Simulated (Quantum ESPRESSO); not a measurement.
# HfTeSe in Quantum ESPRESSO: the effect of smearing width

Slab: HfTeSe, a slab with vacuum.

```xyz
6
Lattice="3.8840 0.0000 0.0000 -1.9420 3.3637 0.0000 0.0000 0.0000 25.0406" Properties=species:S:1:pos:R:3 pbc="T T T"
Se    0.0000    2.2424    7.5000
Hf    0.0000    0.0000    8.9504
Te    1.9420    1.1212   10.7710
Se    0.0000    2.2424   14.2696
Hf    0.0000    0.0000   15.7199
Te    1.9420    1.1212   17.5406
```

Alike in all runs:

- Program: Quantum ESPRESSO 7.5
- Task: work function
- Functional: PBE
- Potentials or basis: PseudoDojo 0.4.1 SR PBE standard
- Cutoff: 1170 eV
- Density cutoff: 4680 eV
- k mesh: 5 × 5 × 1
- Spin: no spin polarisation

```tsv
smearing width	occupations	largest force (eV/Å)
0.01	methfessel-paxton, width 0.01 eV	?
0.025	methfessel-paxton, width 0.025 eV	0.28
0.05	methfessel-paxton, width 0.05 eV	0.30
0.1	methfessel-paxton, width 0.1 eV	0.32
0.2	methfessel-paxton, width 0.2 eV	0.35
```

Problem. What does the run with smearing width 0.01 give?

Solution. Largest force 0.27 eV/Å.

Worked out: A straight line through the other rows of the largest force, of slope 0.379 eV/Å per unit of smearing width, extrapolates to 0.28 eV/Å, against the run's 0.27.

Time and hardware: 5 timed runs behind this took 6.2 to 10 min of wall time each (median 6.7 min), on 2 MPI ranks of Arm Neoverse V2. The hosts were shared with other jobs, which can slow a run.
